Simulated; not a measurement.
# Pd: stress in a strained cell

Aim: deform Pd (x and y strained by +4 %, z held) and compute stress, forces and field gradients with LAPW, PAW and all-electron datasets made for the crystal.

Program: an electronic-structure code. Level of theory: DFT PBE, scalar-relativistic. These are calculated values, not measurements.

**1. The structure to begin with**

Symmetry: Fm-3m, No. 225, cubic system. The conventional cell has a = 3.890 Å, b = 3.890 Å, c = 3.890 Å, α = 90.00°, β = 90.00°, γ = 90.00°. Around Pd (site symmetry m-3m) lie 12 Pd at 2.75 Å.

As a file:

```cif
data_structure
_symmetry_space_group_name_H-M 'Fm-3m'
_symmetry_Int_Tables_number 225
_cell_length_a 3.8898
_cell_length_b 3.8898
_cell_length_c 3.8898
_cell_angle_alpha 90.000
_cell_angle_beta 90.000
_cell_angle_gamma 90.000
_cell_volume 58.85
loop_
_atom_site_label
_atom_site_type_symbol
_atom_site_symmetry_multiplicity
_atom_site_Wyckoff_symbol
_atom_site_fract_x
_atom_site_fract_y
_atom_site_fract_z
_atom_site_occupancy
Pd1 Pd 4 a 0.00000 0.00000 0.00000 1
```

The file gives the conventional cell by its symmetry; the runs use the cell typed in the input.

**2. The deformed structure**

Space group Fm-3m before, I4/mmm after.

**3. LAPW, all electrons**

Contents of input.yaml:

```yaml
crystal:
  lattice:
    - [0.0, 2.022696, 1.9449]
    - [2.022696, 0.0, 1.9449]
    - [2.022696, 2.022696, 0.0]
  atoms:
    - { symbol: Pd, position: [0.0, 0.0, 0.0] }
kpoints:
  mp_grid: { grid: [18, 18, 18] }
scf:
  occupations: { method: fermi_dirac, width: 0.05 }
hamiltonian:
  xc: pbe
  pseudopotentials: { kind: all_electron, lapw: { basis_error: 0.00025 } }
output:
  forces: true
  stress: true
  eigenvalues: true
```

What it wrote, shortened:

```text
LAPW: plane waves up to 8.773 Å⁻¹, error target 2.5e-4 eV per atom; small_component_spin mean_spin; Pd in spheres of 1.403 Å, 28 of its electrons in bands, Dirac shells []
[...]
Pseudopotentials: kind: all_electron
Pseudopotential: Pd, LAPW, valence charge 28, Koelling and Harmon's equation, gaussian nucleus
Functional definition: PBE
[...]
Crystal: 1 atoms, lattice volume = 15.914 Å³
Basis set: ecut = 293.2275321454859 eV, 169 PW (Γ), exchange–correlation at level 2
Bands: 18, of which v1, the nominal top of the filled ones, is band 14 counted from 1 (13 counted from 0)
Symmetry: 16 space group operations
Space group: I4/mmm (ITA 139), of the structure as read, at distance tolerance 2.5e-5 Å
k-points: 480 of 5832
[...]
SCF iter   1: F=—  HF=-137307.627615 eV  |F-HF|=—  |Δ(HF+E_count)|=         —  Δρ=4.83e-2  dr2=2.21e-1  ethr=7.87e-4  ⟨swp⟩=2.6  Hψ=55089  notcnv=0
[...]
the basis was enlarged: its passes take 819.2 KiB over the memory plan, 1 of 1 planned eigensolver slots
[...]
SCF iter   6: F=-137306.677829 eV  HF=-137306.677829 eV  |F-HF|=2.28e-8  |Δ(HF+E_count)|=   2.52e-6  Δρ=1.86e-5  dr2=2.90e-8  ethr=6.86e-9  ⟨swp⟩=2.6  Hψ=24784  notcnv=0
[...]
SCF converged after 6 iterations
Free energy (F): -137306.677829 eV
[...]
E sigma→0 (E₀):  -137306.667966 eV
Entropy (-TS):   -0.019724 eV (-19.724 meV/atom)
Fermi energy:    19.427200 eV
[...]
--- Forces (eV/Å), atoms counted from 1 ---
  atom   1  Pd     0.00000000     0.00000000     0.00000000
[...]
--- Stress (GPa, compression-positive) ---
       -6.247981       0.000000       0.000000
        0.000000      -6.247981       0.000000
        0.000000       0.000000      -4.869387
  P = ⅓ Tr σ = -5.7884 GPa (-57.884 kbar)
--- Band table (eV; the first three rows and the last of 480) ---
  k-point 0: bands = ["-304.7171", "-304.7171", "-304.7020", "-304.6953", "-304.6893", "-64.4689", "-30.0296", "-30.0166", "-30.0166", "12.8445", "16.8125", "16.8125", "17.1326", "18.1667", "18.4930", "36.4167", "40.4301", "40.4301"]
[...]
```

Wall time 49 s (1 thread, shared host).

Result: pressure -5.79 GPa; no gap.

**4. Frozen-core PAW**

Edit input.yaml of step 3 so:

```diff
@@ -13,3 +13,3 @@
   xc: pbe
-  pseudopotentials: { kind: all_electron, lapw: { basis_error: 0.00025 } }
+  pseudopotentials: { kind: paw }
 output:
@@ -18 +18,2 @@
   eigenvalues: true
+  efg: { contact_densities: true }
```

What it wrote, shortened:

```text
Pd: output.efg is read without spin–orbit coupling, which moves field gradients at and beside such atoms by some per cent and up to a factor of two; PAW files take it under magnetization.noncollinear and magnetization.spin_orbit
[...]
Pseudopotentials: kind: paw
Pseudopotential: Pd, paw, valence charge 18, recommended cutoff 420 eV (normal)
[... 1 set-up line as earlier in the session ...]
[...]
Crystal: 1 atoms, lattice volume = 15.914 Å³
Basis set: ecut = 420 eV, 323 PW (Γ), exchange–correlation on 40×40×40 points (8 copies of the dense FFT grid, shifted against one another)
Bands: 13, of which v1, the nominal top of the filled ones, is band 9 counted from 1 (8 counted from 0)
[... 2 set-up lines as earlier in the session ...]
k-points: 480 of 5832
[...]
SCF converged after 6 iterations
Free energy (F): -6972.848389 eV
[...]
E sigma→0 (E₀):  -6972.838529 eV
Entropy (-TS):   -0.019719 eV (-19.719 meV/atom)
Fermi energy:    17.867952 eV
[...]
--- Forces (eV/Å), atoms counted from 1 ---
  atom   1  Pd     0.00000000     0.00000000     0.00000000
[...]
--- Stress (GPa, compression-positive) ---
       -6.146754       0.000000       0.000000
        0.000000      -6.146754       0.000000
        0.000000       0.000000      -4.770231
  P = ⅓ Tr σ = -5.6879 GPa (-56.879 kbar)
--- PAW observables at the nuclei: V_zz in 10²¹ V/m², potentials from the cell's mean, atoms counted from 1 ---
  atom   1  Pd V_zz =    +0.764682   η = 0.0000   by run symmetry: allowed
            electrostatic potential = -7253.845611 V   contact ρ = 865647.805569 e/Å³
--- Band table (eV; the first three rows and the last of 480) ---
  k-point 0: bands = ["-66.0298", "-31.5907", "-31.5768", "-31.5768", "11.2852", "15.2533", "15.2533", "15.5737", "16.6074", "16.9333", "34.8626", "38.8731", "38.8731"]
[...]
```

Wall time 6.5 s (1 thread, shared host).

In short: pressure -5.69 GPa; no gap; Vzz Pd 0.76 (η = 0.00) (10²¹ V/m²).

**5. Datasets made for this crystal**

Edit input.yaml of step 4 so:

```diff
@@ -13,3 +13,3 @@
   xc: pbe
-  pseudopotentials: { kind: paw }
+  pseudopotentials: { kind: all_electron, datasets: crystal }
 output:
```

What it wrote, shortened:

```text
[...]
Pd: output.efg is read without spin–orbit coupling, which moves field gradients at and beside such atoms by some per cent and up to a factor of two; PAW files take it under magnetization.noncollinear and magnetization.spin_orbit
[...]
[... 1 set-up line as earlier in the session ...]
Pseudopotential: Pd, paw, valence charge 18, recommended cutoff 260 eV (normal), Koelling and Harmon's equation, gaussian nucleus
[... 1 set-up line as earlier in the session ...]
[...]
Crystal: 1 atoms, lattice volume = 15.914 Å³
Basis set: ecut = 260 eV, 161 PW (Γ), exchange–correlation on 30×30×32 points (8 copies of the dense FFT grid, shifted against one another)
Bands: 9, of which v1, the nominal top of the filled ones, is band 5 counted from 1 (4 counted from 0)
[... 2 set-up lines as earlier in the session ...]
k-points: 480 of 5832
[...]
Fermi energy:    19.427064 eV
[...]
  The terms above E_closure are by the made datasets' own strengths, without shells solved beside the bands.
--- Forces (eV/Å), atoms counted from 1 ---
  atom   1  Pd     0.00000000     0.00000000     0.00000000
[...]
--- Stress (GPa, compression-positive) ---
       -6.246754       0.000000       0.000000
        0.000000      -6.246754       0.000000
        0.000000       0.000000      -4.867280
  P = ⅓ Tr σ = -5.7869 GPa (-57.869 kbar)
  It holds what live shells' own plane waves past their cutoff add
--- PAW observables at the nuclei: V_zz in 10²¹ V/m², potentials from the cell's mean, atoms counted from 1 ---
  atom   1  Pd V_zz =    +0.777909   η = 0.0000   by run symmetry: allowed
            electrostatic potential = -7253.909292 V   contact ρ = 865657.959395 e/Å³
--- Band table (eV; the first three rows and the last of 480) ---
  k-point 0: bands = ["12.8444", "16.8124", "16.8124", "17.1326", "18.1666", "18.4929", "36.4164"]
[...]
```

Run time: 19 s. Hardware: 1 thread, shared host.

Result: pressure -5.79 GPa; no gap; Vzz Pd 0.78 (η = 0.00) (10²¹ V/m²).

**6. Stress and forces compared**

Stress (GPa, compression positive):

```
          method     xx     yy     zz    yz    xz    xy
            LAPW  -6.25  -6.25  -4.87  0.00  0.00  0.00
             PAW  -6.15  -6.15  -4.77  0.00  0.00  0.00
crystal datasets  -6.25  -6.25  -4.87  0.00  0.00  0.00
```

| method | pressure (GPa) | Vzz Pd (10²¹ V/m²) | SCF cycles, all passes | time |
| --- | --- | --- | --- | --- |
| LAPW | -5.79 | – | 6 | 49 s |
| PAW | -5.69 | 0.76 | 6 | 6.5 s |
| crystal datasets | -5.79 | 0.78 | 8 | 19 s |

**7. Results**

```
                                 quantity                                              value
                                 pressure  LAPW -5.79, PAW -5.69, crystal datasets -5.79 GPa
largest shear or deviatoric stress (LAPW)                                           0.92 GPa
```

**Reading.** The largest part of the stress beyond the pressure is 0.92 GPa in size, in the zz component. No run of the undeformed cell stands beside it, so the pressure holds what the given cell had before the change. PAW: stress within 0.10 GPa of LAPW. Crystal datasets: stress within 0.01 GPa of LAPW.
